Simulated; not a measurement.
# TaRu: a stacking-fault curve

The task, for TaRu: slide the crystal rigidly across a (1 1 1) plane.

Method: DFT PBEsol, scalar-relativistic, plane waves, PAW.

4 further runs of the same task are left out: 1 that didn't finish, 3 set aside as unsound or not needed.

## (1) The system as given

The structure is cubic, space group Pm-3m (No. 221). Conventional cell: a = 3.140 Å, b = 3.140 Å, c = 3.140 Å, α = 90.00°, β = 90.00°, γ = 90.00°. Ta (site symmetry m-3m) has 8 Ru at 2.72 Å as nearest neighbours. Around Ru (site symmetry m-3m) lie 8 Ta at 2.72 Å.

Coordinates:

```xyz
12
Lattice="-3.1398 3.1398 0.0000 -3.1398 0.0000 3.1398 6.2796 6.2796 6.2796" Properties=species:S:1:pos:R:3 pbc="T T T"
Ta   -1.5699    4.7097    4.7097
Ta    1.5699    1.5699    1.5699
Ta    1.5699    4.7097    4.7097
Ta    1.5699    7.8495    7.8495
Ta   -1.5699    7.8495    7.8495
Ta   -1.5699    1.5699    1.5699
Ru    0.0000    3.1398    3.1398
Ru   -3.1398    3.1398    3.1398
Ru    3.1398    3.1398    3.1398
Ru    3.1398    6.2796    6.2796
Ru    0.0000    6.2796    6.2796
Ru    0.0000    0.0000    0.0000
```

It is built from the cell relaxed beforehand with the same method (15.48 Å³/atom).

## (2) The reference: the undisturbed cell on the scan's mesh

File input.yaml:

```yaml
crystal:
  lattice:
    - [-3.1398067965, 3.1398067965, 0.0]
    - [-3.1398067965, 0.0, 3.1398067965]
    - [6.2796135931, 6.2796135931, 6.2796135931]
  atoms:
    - { symbol: Ta, position: [0.6666666667, 0.6666666667, 0.4166666667] }
    - { symbol: Ta, position: [0.0, 0.0, 0.25] }
    - { symbol: Ta, position: [0.3333333333, 0.3333333333, 0.5833333333] }
    - { symbol: Ta, position: [0.6666666667, 0.6666666667, 0.9166666667] }
    - { symbol: Ta, position: [1.0, 1.0, 0.75] }
    - { symbol: Ta, position: [0.3333333333, 0.3333333333, 0.0833333333] }
    - { symbol: Ru, position: [0.3333333333, 0.3333333333, 0.3333333333] }
    - { symbol: Ru, position: [0.6666666667, 0.6666666667, 0.1666666667] }
    - { symbol: Ru, position: [0.0, 0.0, 0.5] }
    - { symbol: Ru, position: [0.3333333333, 0.3333333333, 0.8333333333] }
    - { symbol: Ru, position: [0.6666666667, 0.6666666667, 0.6666666667] }
    - { symbol: Ru, position: [0.0, 0.0, 0.0] }
basis:
  ecutwfc: 420
kpoints:
  mp_grid: { grid: [15, 15, 6] }
hamiltonian:
  xc: pbesol
scf:
  occupations: { method: gaussian, width: 0.15 }
output:
  forces: true
  stress: true
  eigenvalues: true
  write_density: true
  write_potential: true
  elf: true
  volumetric_format: npy
```

On the command line:

```console
$ dft run input.yaml --threads 2 --pin off --max-ram 5120MiB --backend cpu --events-out ev --progress --plain --runs-dir out
```

What it wrote, cut to the lines that bear on the results:

```text
Warning: RAYON_NUM_THREADS=2 ignored (pool sized by the plan → 2); use --threads N
[...]
Pseudopotentials: kind: paw
Pseudopotential: Ta, paw, valence charge 13, recommended cutoff 420 eV (normal), Ta.paw
Pseudopotential: Ru, paw, valence charge 16, recommended cutoff 420 eV (normal), Ru.paw
Functional definition: PBEsol
[...]
Crystal: 12 atoms, lattice volume = 185.721 Å³
Basis set: ecut = 420 eV, 3679 PW (Γ), exchange–correlation on 60×60×150 points (8 copies of the dense FFT grid, shifted against one another)
Bands: 105, of which v1, the nominal top of the filled ones, is band 87 counted from 1 (86 counted from 0)
Symmetry: 72 space group operations
Space group: Pm-3m (ITA 221), of the structure as read, at distance tolerance 5.7e-5 Å
k-points: 146 of 1350
[...]
SCF iter   1: F=—  HF=-93741.261481 eV  |F-HF|=—  |Δ(HF+E_count)|=         —  Δρ=1.39e-2  dr2=5.31e-1  ethr=1.77e-3  ⟨swp⟩=4.7  Hψ=51460  notcnv=0
[...]
SCF iter   7: F=-93741.203796 eV  HF=-93741.203796 eV  |F-HF|=3.51e-8  |Δ(HF+E_count)|=   4.59e-8  Δρ=3.71e-6  dr2=4.48e-8  ethr=5.75e-11  ⟨swp⟩=11.9  Hψ=94814  notcnv=0
[...]
SCF converged after 7 iterations
Free energy (F): -93741.203796 eV
[...]
E sigma→0 (E₀):  -93741.098616 eV
Entropy (-TS):   -0.210361 eV (-17.530 meV/atom)
Fermi energy:    22.064362 eV
[...]
--- Forces (eV/Å), atoms counted from 1 ---
  atom   1  Ta    -0.00000000    -0.00000000     0.00000000
  atom   2  Ta    -0.00000000    -0.00000000     0.00000000
  atom   3  Ta    -0.00000000     0.00000000     0.00000000
  atom   4  Ta    -0.00000000    -0.00000000     0.00000000
  atom   5  Ta    -0.00000000    -0.00000000    -0.00000000
  atom   6  Ta    -0.00000000    -0.00000000     0.00000000
  atom   7  Ru     0.00000000     0.00000000     0.00000000
  atom   8  Ru    -0.00000000    -0.00000000     0.00000000
[...]
--- Stress (GPa, compression-positive) ---
        0.037605      -0.007668      -0.007668
       -0.007668       0.037605      -0.007668
       -0.007668      -0.007668       0.037605
  P = ⅓ Tr σ = 0.0376 GPa (0.376 kbar)
--- Band table (eV; the first three rows and the last of 146) ---
[...]
```

It took 52 s on 2 threads of Intel Xeon 6975P-C (Granite Rapids), shared host; peak memory 1.9 GiB.

Density in a lattice plane of the grid's cell (edges 4.44 and 10.88 Å, at 0.000 of the third edge), which holds Ta and Ru.

Ten even steps from ' ' (0.24 e/Å³) to '@' (10.10 e/Å³):
```
++::              ::
                    
                    
--::              ::
--==              ==
--::              ::
                    
                    
++::              ::
@@**..          ..**
++::              ::
                    
                    
--::              ::
--==              ==
--::              ::
                    
                    
++::              ::
@@##..          ..##
```
Columns run along the first of these edges and rows up along the second, over one cell in 10 and 20 even steps from the bottom left corner. Atoms in the plane (fractional): Ta at (0.00, 0.25), Ta at (0.00, 0.75), Ru at (0.00, 0.50), Ru at (0.00, 0.00).

ELF in the same plane.

Ten even steps from ' ' (0.02) to '@' (0.74):
```
@@##--====--====--##
==--==++------++==--
::::==++======++==::
@@@@::==========::@@
  %%++--++==++--++%%
@@%%--==========--%%
::::==++======++==::
==--==++------++==--
@@##--====--====--##
::%%++==++==++==++%%
@@##--====--====--##
==--==++------++==--
::::==++======++==::
@@%%--==========--%%
  %%++--++==++--++%%
@@@@::==========::@@
::::==++======++==::
==--==++------++==--
@@##--====--====--##
..%%++==++==++==++%%
```
Columns run along the first of these edges and rows up along the second, over one cell in 10 and 20 even steps from the bottom left corner. Atoms in the plane (fractional): Ta at (0.00, 0.25), Ta at (0.00, 0.75), Ru at (0.00, 0.50), Ru at (0.00, 0.00).

Both are smooth fields of the valence electrons: close to the nuclei they are not physical.

The cell is repeated 6 times, 12 atoms in all. Reference values: F = -93741.2038 eV; pressure 0.04 GPa; largest force 0.000 eV/Å; gap on the mesh none (metal).

## (3) Changing settings: ecutwfc 300 eV, lower_state_search light

Edit input.yaml of step 2 so:

```diff
@@ -19,3 +19,3 @@
 basis:
-  ecutwfc: 420
+  ecutwfc: "300 eV"
 kpoints:
@@ -26,9 +26,6 @@
   occupations: { method: gaussian, width: 0.15 }
+  lower_state_search: light
 output:
   forces: true
+  eigenvalues: true
   stress: true
-  eigenvalues: true
-  write_density: true
-  write_potential: true
-  elf: true
-  volumetric_format: npy
```

On the command line:

```console
$ dft run input.yaml --threads 2 --pin off --max-ram 5120MiB --backend cpu --events-out ev --progress --plain --runs-dir out
```

What it wrote, cut to the lines that bear on the results:

```text
Warning: basis.ecutwfc = 300 eV is below the records' recommended 420 eV, and the density's cutoff is lower with it unless basis.ecutrho_ratio is high enough to keep the records' density cutoff: compare with a run at a higher cutoff
Warning: RAYON_NUM_THREADS=2 ignored (pool sized by the plan → 2); use --threads N
[...]
[... 4 set-up lines as earlier in the session ...]
[...]
Crystal: 12 atoms, lattice volume = 185.721 Å³
Basis set: ecut = 300 eV, 2215 PW (Γ), exchange–correlation on 54×54×128 points (8 copies of the dense FFT grid, shifted against one another)
Bands: 105, of which v1, the nominal top of the filled ones, is band 87 counted from 1 (86 counted from 0)
[... 2 set-up lines as earlier in the session ...]
k-points: 146 of 1350
[...]
SCF iter   6: F=-93740.080452 eV  HF=-93740.080452 eV  |F-HF|=1.16e-10  |Δ(HF+E_count)|=   5.11e-7  Δρ=2.67e-6  dr2=4.18e-9  ethr=5.75e-11  ⟨swp⟩=7.2  Hψ=58158  notcnv=0
[...]
SCF converged after 6 iterations
Free energy (F): -93740.080452 eV
[...]
E sigma→0 (E₀):  -93739.974936 eV
Entropy (-TS):   -0.211032 eV (-17.586 meV/atom)
Fermi energy:    22.061661 eV
[...]
--- Forces (eV/Å), atoms counted from 1 ---
  atom   1  Ta     0.00000000     0.00000000     0.00000000
  atom   2  Ta     0.00000000     0.00000000     0.00000000
  atom   3  Ta     0.00000000     0.00000000     0.00000000
  atom   4  Ta     0.00000000     0.00000000     0.00000000
  atom   5  Ta     0.00000000     0.00000000     0.00000000
  atom   6  Ta     0.00000000     0.00000000     0.00000000
  atom   7  Ru    -0.00000000     0.00000000     0.00000000
  atom   8  Ru    -0.00000000    -0.00000000    -0.00000000
[...]
--- Stress (GPa, compression-positive) ---
        0.213093      -0.006717      -0.006717
       -0.006717       0.213093      -0.006717
       -0.006717      -0.006717       0.213093
  P = ⅓ Tr σ = 0.2131 GPa (2.131 kbar)
--- Band table (eV; the first three rows and the last of 146) ---
[...]
```

Wall time 28 s (2 threads of Intel Xeon 6975P-C (Granite Rapids), shared host); peak memory 1.4 GiB.

| run | ending | energy change | pressure (GPa) | gap (eV) | force (eV/Å) | cycles | time |
| --- | --- | --- | --- | --- | --- | --- | --- |
| step 2 | converged | 0 | 0.0 | 0.00 | 0.00 | 7 | 52 s |
| variant | converged | +93.6 meV/atom | 0.2 | 0.00 | 0.00 | 6 | 28 s |

The log warns that the cutoff is under what these potentials recommend, so the shift holds truncation error.

## (4) Next: a stacking-fault curve

The cut lies on the cell's a–b face, a (1 1 1) plane of area 17.08 Å², between layers 0.91 Å apart (Ru below, Ta above); the cell is 10.9 Å thick. Vector c is tilted by f times 1·a + 1·b (length 7.691 Å) with the atoms' Cartesian places fixed: one unrelaxed fault per cell.

(Part 1 of 2 ends here.)
